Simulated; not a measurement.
# Rh: scans of the energy surface, part 3 of 3

Aim: for Rh, compute the harmonic modes and freeze in mode 4 at growing amplitude.

DFT PBEsol, scalar-relativistic, plane waves, PAW. The steps go on from the part before.

## (18) x = 0.045 Å

input.yaml

```yaml
crystal:
  lattice:
    - [0.0, -1.90155, -1.90155]
    - [0.0, 1.90155, -1.90155]
    - [3.8031, 0.0, 0.0]
  atoms:
    - { symbol: Rh, position: [0.4881675475, 0.5118324525, 0.5] }
    - { symbol: Rh, position: [0.0118324525, -0.0118324525, 0.0] }
basis:
  ecutwfc: 420
kpoints:
  mp_grid: { grid: [18, 18, 12] }
hamiltonian:
  xc: pbesol
scf:
  occupations: { method: gaussian, width: 0.15 }
output:
  forces: true
  stress: true
  eigenvalues: true
  write_density: true
  write_potential: true
  elf: true
  volumetric_format: npy
```

Command:

```console
$ dft run input.yaml --threads 2 --pin off --max-ram 5120MiB --backend cpu --events-out ev --progress --plain --runs-dir out
```

Standard output, shortened:

```text
[...]
SCF converged after 6 iterations
Free energy (F): -12677.472715 eV
[...]
E sigma→0 (E₀):  -12677.458282 eV
Entropy (-TS):   -0.028866 eV (-14.433 meV/atom)
Fermi energy:    22.242498 eV
[...]
--- Forces (eV/Å), atoms counted from 1 ---
  atom   1  Rh     0.00000000    -0.57603479     0.00000000
  atom   2  Rh     0.00000000     0.57603479     0.00000000
[...]
--- Stress (GPa, compression-positive) ---
       -4.163958       0.000000       0.000000
        0.000000      -4.140951       0.000000
        0.000000       0.000000      -5.274249
  P = ⅓ Tr σ = -4.5264 GPa (-45.264 kbar)
--- Band table (eV; the first three rows and the last of 637) ---
  k-point 0: bands = ["-56.5836", "-56.4303", "-24.7758", "-24.3421", "-24.3339", "-24.0697", "-24.0681", "-24.0668", "14.1855", "15.8839", "16.2657", "19.1172", "19.1178", "19.1588", "21.2184", "21.2735", "22.7782", "23.1802", "23.2350", "25.4161", "34.4282"]
[...]
```

It took 12 s on 2 threads of Arm Neoverse V1, shared host; peak memory 0.61 GiB.

Axes a, b and c in the maps are those of this run's conventional cell (a, b, c = 3.803, 3.803, 3.803 Å).

Density in a lattice plane of the grid's cell (edges 3.80 and 3.80 Å, at 0.012 of the third edge), which holds Rh.

Ten even steps from ' ' (0.17 e/Å³) to '@' (14.83 e/Å³):
```
%%%%**==::..                          ..::==**%%
**++==--..                              ..--==++
----::..                                  ..::--
......                                      ....
                                                
                      ......                    
                  ..::------::..                
                ..--==++**++==--..              
              ..::==**##%%##**==::..            
              ..::==##%%@@%%##==::..            
              ..::==**##%%##**==::..            
                ..--==++**++==--..              
                  ..::------::..                
                      ......                    
                                                
......                                      ....
----::..                                  ..::--
**++==--..                              ..--==++
%%%%**==::..                          ..::==**%%
@@@@##++::..                          ..::++##@@
```
Columns run along the first of these edges and rows up along the second, over one cell in 24 and 20 even steps from the bottom left corner. Atoms in the plane (fractional): Rh at (0.50, 0.50), Rh at (0.00, 0.00).

ELF in the same plane.

Values, 12 rows by 12 columns:
```
0.77 0.73 0.55 0.27 0.22 0.20 0.19 0.20 0.22 0.27 0.55 0.73
0.64 0.55 0.35 0.24 0.24 0.22 0.20 0.22 0.24 0.24 0.35 0.55
0.32 0.27 0.24 0.27 0.24 0.27 0.32 0.27 0.24 0.27 0.24 0.27
0.21 0.22 0.24 0.24 0.35 0.54 0.64 0.54 0.35 0.24 0.24 0.22
0.19 0.21 0.22 0.27 0.54 0.72 0.76 0.72 0.54 0.27 0.22 0.21
0.18 0.19 0.20 0.32 0.64 0.76 0.77 0.76 0.64 0.32 0.20 0.19
0.19 0.21 0.22 0.27 0.54 0.72 0.76 0.72 0.54 0.27 0.22 0.21
0.21 0.22 0.24 0.24 0.35 0.54 0.64 0.54 0.35 0.24 0.24 0.22
0.32 0.27 0.24 0.27 0.24 0.27 0.32 0.27 0.24 0.27 0.24 0.27
0.64 0.55 0.35 0.24 0.24 0.22 0.20 0.22 0.24 0.24 0.35 0.55
0.77 0.73 0.55 0.27 0.22 0.20 0.19 0.20 0.22 0.27 0.55 0.73
0.77 0.77 0.64 0.32 0.20 0.19 0.18 0.19 0.20 0.32 0.64 0.77
```
Columns run along the first of these edges and rows up along the second, over one cell in 12 and 12 even steps from the bottom left corner. Atoms in the plane (fractional): Rh at (0.50, 0.50), Rh at (0.00, 0.00).

Both are smooth fields of the valence electrons: close to the nuclei they are not physical.

## (19) Variant: hubbard.sites [{species: Rh, l: d, u_eff: 4.0}], hubbard.double_counting fll, occupations.method cold, occupations.width 0.1, preconditioner resta

Edit input.yaml of step 18 so:

```diff
@@ -14,11 +14,9 @@
   xc: pbesol
+  hubbard: { sites: [{ species: Rh, l: d, u_eff: 4.0 }], double_counting: fll }
 scf:
-  occupations: { method: gaussian, width: 0.15 }
+  occupations: { method: cold, width: 0.1 }
+  mixing: { preconditioner: resta }
 output:
   forces: true
+  eigenvalues: true
   stress: true
-  eigenvalues: true
-  write_density: true
-  write_potential: true
-  elf: true
-  volumetric_format: npy
```

Command:

```console
$ dft run input.yaml --threads 2 --pin off --max-ram 5120MiB --backend cpu --events-out ev --progress --plain --runs-dir out
```

Standard output, shortened:

```text
Warning: RAYON_NUM_THREADS=2 ignored (pool sized by the plan → 2); use --threads N
Rh: projections on atomic orbitals take those of the free atom [Ar 3d10] 4s2 4p6 4d8 5s1, of charge +0.00 (hamiltonian.pseudopotentials.projection_atoms); the dataset's partial waves leave at most 8.9e-6 of an orbital's norm unspanned inside its sphere
[...]
[... 2 set-up lines as earlier in the session ...]
[...]
Fermi energy:    21.247822 eV
[...]
--- Forces (eV/Å), atoms counted from 1 ---
  atom   1  Rh     0.00000000    -0.57385520     0.00000000
  atom   2  Rh     0.00000000     0.57385520     0.00000000
[...]
--- Stress (GPa, compression-positive) ---
       -4.208857       0.000000       0.000000
        0.000000      -4.780716       0.000000
        0.000000       0.000000      -5.840394
  P = ⅓ Tr σ = -4.9433 GPa (-49.433 kbar)
--- Band table (eV; the first three rows and the last of 637) ---
[... band rows left out ...]
[...]
Occupation matrices written to <dir>
```

Run time: 18 s. Hardware: 2 threads of Arm Neoverse V1, shared host; peak memory 0.75 GiB.

| run | ending | energy change | pressure (GPa) | gap (eV) | force (eV/Å) | cycles | time |
| --- | --- | --- | --- | --- | --- | --- | --- |
| step 18 | converged | 0 | -4.5 | 0.00 | 0.58 | 6 | 12 s |
| variant | converged | +2.93 eV/atom (σ→0) (Hubbard term changed: no physical gain or loss) | -4.9 | 0.00 | 0.57 | 8 | 18 s |

Changing the Hubbard U, double counting of the Hubbard term, smearing and mixing moves the energy by +2.93 eV/atom (σ→0 values), and the pressure goes from -4.5 to -4.9 GPa. Mixing only sets the path, so the shift comes from the other change. The U term adds an energy of its own, so the shift says nothing about which run is better.

## (20) x = 0.015 Å

input.yaml

```yaml
crystal:
  lattice:
    - [0.0, -1.90155, -1.90155]
    - [0.0, 1.90155, -1.90155]
    - [3.8031, 0.0, 0.0]
  atoms:
    - { symbol: Rh, position: [0.4960558492, 0.5039441508, 0.5] }
    - { symbol: Rh, position: [0.0039441508, -0.0039441508, 0.0] }
basis:
  ecutwfc: 420
kpoints:
  mp_grid: { grid: [18, 18, 12] }
hamiltonian:
  xc: pbesol
scf:
  occupations: { method: gaussian, width: 0.15 }
output:
  forces: true
  stress: true
  eigenvalues: true
```

Command:

```console
$ dft run input.yaml --threads 2 --pin off --max-ram 5120MiB --backend cpu --events-out ev --progress --plain --runs-dir out
```

Standard output, shortened:

```text
[...]
SCF converged after 6 iterations
Free energy (F): -12677.495642 eV
[...]
E sigma→0 (E₀):  -12677.481404 eV
Entropy (-TS):   -0.028477 eV (-14.238 meV/atom)
Fermi energy:    22.236281 eV
[...]
--- Forces (eV/Å), atoms counted from 1 ---
  atom   1  Rh     0.00000000    -0.18939389     0.00000000
  atom   2  Rh     0.00000000     0.18939389     0.00000000
[...]
--- Stress (GPa, compression-positive) ---
       -5.078645       0.000000       0.000000
        0.000000      -4.958332       0.000000
        0.000000       0.000000      -5.081369
  P = ⅓ Tr σ = -5.0394 GPa (-50.394 kbar)
--- Band table (eV; the first three rows and the last of 637) ---
  k-point 0: bands = ["-56.5833", "-56.4323", "-24.7666", "-24.3408", "-24.3398", "-24.0708", "-24.0698", "-24.0697", "14.1831", "15.8839", "16.2555", "19.1337", "19.1342", "19.1384", "21.2441", "21.2507", "22.7906", "23.2215", "23.2276", "25.4129", "34.4363"]
[...]
```

Run time: 8.6 s. Hardware: 2 threads of Arm Neoverse V1, shared host; peak memory 0.6 GiB.

## (21) The scan collected

The scan, with free energies counted from the undisturbed cell:

| x (Å) | ΔE (meV/cell) | force along the mode (eV/Å) | pressure (GPa) |
| --- | --- | --- | --- |
| -0.120 | 186.3 | 3.159 | -1.0 |
| -0.060 | 46.0 | 1.540 | -4.1 |
| 0.000 | 0.0 | 0.000 | -5.1 |
| 0.015 | 2.8 | -0.379 | -5.0 |
| 0.030 | 11.4 | -0.764 | -4.8 |
| 0.045 | 25.8 | -1.152 | -4.5 |
| 0.075 | 72.0 | -1.932 | -3.5 |
| 0.090 | 104.0 | -2.333 | -2.8 |
| 0.105 | 142.0 | -2.742 | -1.9 |

Not run, since symmetry makes them alike: 0.120 repeats -0.120, -0.090 repeats 0.090, 0.060 repeats -0.060, -0.030 repeats 0.030. Energy, pressure and gap are the same there.

## (22) What came out

What follows sums up all 3 parts.

| quantity | value |
| --- | --- |
| modes | 6 from 0 to 223 cm⁻¹ |
| harmonic wavenumber of the mode (freezing in a mode) | 182 cm⁻¹ |
| the same from the force at an amplitude of 0.015 Å (freezing in a mode) | 183 cm⁻¹ |
| step 6, run with spin_polarized true, initial_magnetization 1 (against step 5) | converged, 10 SCF cycles |
| step 9, run with hubbard.sites [{species: Rh, l: d, u_eff: 5.0}], hubbard.double_counting fll (against step 8) | +3.64 eV/atom |
| step 11, run with basis.precision f64, hubbard.sites [{species: Rh, l: d, u_eff: 5.0}], hubbard.double_counting fll, eigensolver.kind davidson (against step 10) | +3.64 eV/atom |
| step 13, run with ecutwfc 58.8 Ry, xc lda (against step 12) | converged; the pressure goes from -4.8 to -11.0 GPa |
| step 15, run with symmetry.detect false, mp_grid.grid [14, 14, 10], preconditioner ldos (against step 14) | +1.1 meV/atom |
| step 17, run with ecutrho_ratio 6, mixing.algorithm anderson, mixing.beta 0.2 (against step 16) | 0.0 meV/atom |

In words: Normal modes: the cell is stable against its own zone-centre modes, which says nothing of other wave vectors. Freezing in a mode: the force at the smallest amplitude gives 183 cm⁻¹ against 182 cm⁻¹ from the phonon run, so the curve is close to a parabola there. No sampled point lies below the undisturbed cell.
